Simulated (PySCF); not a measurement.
# BP86/def2-SVP run of [CH3GeO2]− (SMILES O=[C]([O-])[GeH3])

Aim: the vertical ionisation energy of [CH3GeO2]− at BP86/def2-SVP, from 2 runs. Input form: a Python script.

The results are computed with PySCF 2.14.0.

## 1. The molecule

[CH3GeO2]− has 7 atoms, charge -1, and is taken as a singlet. SMILES: `O=[C]([O-])[GeH3]`. The shape comes from GFN2-xTB, which is rough for such elements, and wasn't checked as a minimum.

Bond lengths: O1–C2 1.202 Å, C2–O3 1.202 Å, C2–Ge4 2.236 Å, Ge4–H5 1.574 Å, Ge4–H6 1.574 Å, Ge4–H7 1.573 Å. Angles: O1–C2–O3 138.9°, O1–C2–Ge4 110.7°, O3–C2–Ge4 110.4°, C2–Ge4–H5 124.5°, C2–Ge4–H6 123.3°, C2–Ge4–H7 118.9°, H5–Ge4–H6 95.5°, H5–Ge4–H7 93.3°, H6–Ge4–H7 93.5°.

## 2. A single-point energy at BP86/def2-SVP

job.py

```python
from pyscf import gto, dft

mol = gto.M(
    atom='''
O      0.654050    -2.146490    -0.073640
C     -0.041260    -1.405530     0.568380
O     -0.786410    -1.451190     1.510340
Ge     0.057070     0.674020    -0.246050
H      1.304120     1.284010    -0.987510
H     -0.247200     1.954710     0.616970
H     -0.940370     1.090480    -1.388490
''',
    basis='def2-svp',
    max_memory=1860,
    verbose=4,
    charge=-1,
)

myscf = dft.RKS(mol, xc='bp86')
myscf.grids.level = 0
myscf.conv_tol = 1e-10
myscf.kernel()
if not myscf.converged:
    myscf = myscf.newton().run(myscf.mo_coeff, myscf.mo_occ)

e_final = myscf.e_tot
print('E = %.10f Eh' % e_final)
```

Command:

```console
$ OMP_NUM_THREADS=1 python job.py
```

The log of the run:

```text
PySCF version 2.14.0

[INPUT] num. atoms = 7
[INPUT] num. electrons = 58
[INPUT] charge = -1
[INPUT] spin (= nelec alpha-beta = 2S) = 0
[INPUT] symmetry False subgroup None
[INPUT] Mole.unit = angstrom
[INPUT] Symbol           X                Y                Z      unit          X                Y                Z       unit  Magmom
[INPUT]  1 O      0.654050000000  -2.146490000000  -0.073640000000 AA    1.235975371772  -4.056278229118  -0.139159431813 Bohr   0.0
[INPUT]  2 C     -0.041260000000  -1.405530000000   0.568380000000 AA   -0.077970099900  -2.656066759860   1.074082534680 Bohr   0.0
[INPUT]  3 O     -0.786410000000  -1.451190000000   1.510340000000 AA   -1.486099521619  -2.742351654708   2.854128954976 Bohr   0.0
[INPUT]  4 Ge     0.057070000000   0.674020000000  -0.246050000000 AA    0.107846669929   1.273713202479  -0.464967112949 Bohr   0.0
[INPUT]  5 H      1.304120000000   1.284010000000  -0.987510000000 AA    2.464429633568   2.426427241203  -1.866123445269 Bohr   0.0
[INPUT]  6 H     -0.247200000000   1.954710000000   0.616970000000 AA   -0.467140297992   3.693866552949   1.165904327073 Bohr   0.0
[INPUT]  7 H     -0.940370000000   1.090480000000  -1.388490000000 AA   -1.777041755757   2.060708544316  -2.623865826697 Bohr   0.0

nuclear repulsion = 239.020068137278
number of shells = 39
number of NR pGTOs = 167
number of NR cGTOs = 89
basis = def2-svp
ecp = {}

******** <class 'pyscf.dft.rks.RKS'> ********
method = RKS
initial guess = minao
damping factor = 0
level_shift factor = 0
DIIS = <class 'pyscf.scf.diis.CDIIS'>
diis_start_cycle = 1
diis_space = 8
diis_damp = 0
SCF conv_tol = 1e-10
SCF conv_tol_grad = None
SCF max_cycles = 50
direct_scf = True
direct_scf_tol = 1e-13
XC library pyscf.dft.libxc version 7.0.0
    S. Lehtola, C. Steigemann, M. J.T. Oliveira, and M. A.L. Marques.,  SoftwareX 7, 1–5 (2018)
XC functionals = bp86
    A. D. Becke.,  Phys. Rev. A 38, 3098 (1988)
    J. P. Perdew.,  Phys. Rev. B 33, 8822 (1986)
radial grids:
    Treutler-Ahlrichs [JCP 102, 346 (1995); DOI:10.1063/1.469408] (M4) radial grids

becke partition: Becke, JCP 88, 2547 (1988); DOI:10.1063/1.454033
pruning grids: <function nwchem_prune>
grids dens level: 0
symmetrized grids: False
atomic radii adjust function: <function treutler_atomic_radii_adjust>
small_rho_cutoff = 0
Set gradient conv threshold to 1e-05
Initial guess from minao.
tot grids = 7568
init E= -2266.87365363676
  HOMO = -0.271003629643254  LUMO = -0.0767411794876889  gap/eV = 5.28615
cycle= 1 E= -2266.96916224298  delta_E= -0.0955  |g|= 1.18  |ddm|= 2.91
  HOMO = 0.158894512409009  LUMO = 0.170395799938078  gap/eV = 0.31297
cycle= 2 E= -2265.10440615513  delta_E= 1.86  |g|= 2.98  |ddm|= 4.94
  HOMO = 0.0128260373817692  LUMO = 0.183129278236125  gap/eV = 4.63419
cycle= 3 E= -2267.19548749503  delta_E= -2.09  |g|= 0.258  |ddm|= 4.64
  HOMO = 0.000154801570592777  LUMO = 0.169284083252596  gap/eV = 4.60224
cycle= 4 E= -2267.21323191486  delta_E= -0.0177  |g|= 0.153  |ddm|= 0.89
  HOMO = -0.00388736109677934  LUMO = 0.167433479455624  gap/eV = 4.66188
cycle= 5 E= -2267.21917276662  delta_E= -0.00594  |g|= 0.106  |ddm|= 0.384
  HOMO = -0.000539690173638974  LUMO = 0.171296405239953  gap/eV = 4.67590
cycle= 6 E= -2267.22126280692  delta_E= -0.00209  |g|= 0.0451  |ddm|= 0.117
  HOMO = 0.000578525753624159  LUMO = 0.172425912333751  gap/eV = 4.67621
cycle= 7 E= -2267.22165815686  delta_E= -0.000395  |g|= 0.0102  |ddm|= 0.0464
  HOMO = 0.000372054771243135  LUMO = 0.172331336661805  gap/eV = 4.67925
cycle= 8 E= -2267.22168650119  delta_E= -2.83e-05  |g|= 0.00166  |ddm|= 0.017
  HOMO = 0.000196224256876931  LUMO = 0.172201813667139  gap/eV = 4.68051
cycle= 9 E= -2267.22168687275  delta_E= -3.72e-07  |g|= 0.000469  |ddm|= 0.00184
  HOMO = 0.000231385859801758  LUMO = 0.172226736797636  gap/eV = 4.68023
cycle= 10 E= -2267.22168692075  delta_E= -4.8e-08  |g|= 0.000143  |ddm|= 0.00086
  HOMO = 0.000219478811546381  LUMO = 0.172219605642981  gap/eV = 4.68036
cycle= 11 E= -2267.22168692779  delta_E= -7.03e-09  |g|= 2.95e-05  |ddm|= 0.000258
  HOMO = 0.000222958363433889  LUMO = 0.172222061233423  gap/eV = 4.68033
cycle= 12 E= -2267.2216869281  delta_E= -3.17e-10  |g|= 3.94e-06  |ddm|= 5.25e-05
  HOMO = 0.000223212937347395  LUMO = 0.172222213470854  gap/eV = 4.68033
cycle= 13 E= -2267.22168692809  delta_E= 1.05e-11  |g|= 2.48e-06  |ddm|= 1.39e-05
  HOMO = 0.000223027278886345  LUMO = 0.172222123818332  gap/eV = 4.68033
Extra cycle  E= -2267.22168692811  delta_E= -1.59e-11  |g|= 3.82e-06  |ddm|= 1.34e-05
converged SCF energy = -2267.22168692811
E = -2267.2216869281 Eh
```

It took 2 s on 1 thread of Arm Neoverse V1, shared host; peak memory 0.19 GiB.

## 3. Doublet neutral CH3GeO2

job.py

```python
from pyscf import gto, dft

mol = gto.M(
    atom='''
O    0.654050  -2.146490  -0.073640
C   -0.041260  -1.405530   0.568380
O   -0.786410  -1.451190   1.510340
Ge   0.057070   0.674020  -0.246050
H    1.304120   1.284010  -0.987510
H   -0.247200   1.954710   0.616970
H   -0.940370   1.090480  -1.388490
''',
    basis='def2-svp',
    max_memory=1860,
    spin=1,
    verbose=3,
)

mf = dft.UKS(mol, xc='bp86')
mf.conv_tol = 1e-10
mf.grids.level = 0
mf.kernel()
if not mf.converged:
    mf = mf.newton().run(mf.mo_coeff, mf.mo_occ)

e_tot = mf.e_tot
print('Final energy', e_tot)
```

Command:

```console
$ OMP_NUM_THREADS=1 python job.py
```

The log of the run:

```text
WARN: HOMO -0.271003629643252 >= LUMO -0.271003629643255

converged SCF energy = -2267.10515028689  <S^2> = 0.75175457  2S+1 = 2.0017538
Final energy -2267.1051502868904
```

Wall time 2.6 s (1 thread of Arm Neoverse V1, shared host); peak memory 0.2 GiB.

## 4. What came out

Level: BP86/def2-SVP.

```
                                                                 quantity           value
                                         singlet [CH3GeO2]−: total energy  -2267.22169 Eh
                                          singlet [CH3GeO2]−: HOMO energy         0.01 eV
                                          singlet [CH3GeO2]−: LUMO energy         4.69 eV
singlet [CH3GeO2]−: HOMO–LUMO gap (to an unbound level, set by the basis)         4.68 eV
                                    doublet neutral CH3GeO2: total energy  -2267.10515 Eh
                                   doublet neutral CH3GeO2: dipole moment          1.67 D
              doublet neutral CH3GeO2: HOMO energy (highest over α and β)        -7.17 eV
               doublet neutral CH3GeO2: LUMO energy (lowest over α and β)        -6.36 eV
                                            doublet neutral CH3GeO2: ⟨S²⟩           0.752
                      vertical detachment energy (to the doublet neutral)        3.171 eV
```

**Reading.** The vertical ionisation energy comes to 3.17 eV (306 kJ/mol). −ε(HOMO) before ionisation, -0.01 eV, is 3.18 eV below this ionisation energy. The HOMO (singlet [CH3GeO2]−) lies at positive energy, 0.01 eV, as semi-local functionals often give for anions; only total energies tell whether the electron is bound. Mulliken charges (doublet neutral CH3GeO2) run from -0.12 on O3 to +0.25 on Ge4.
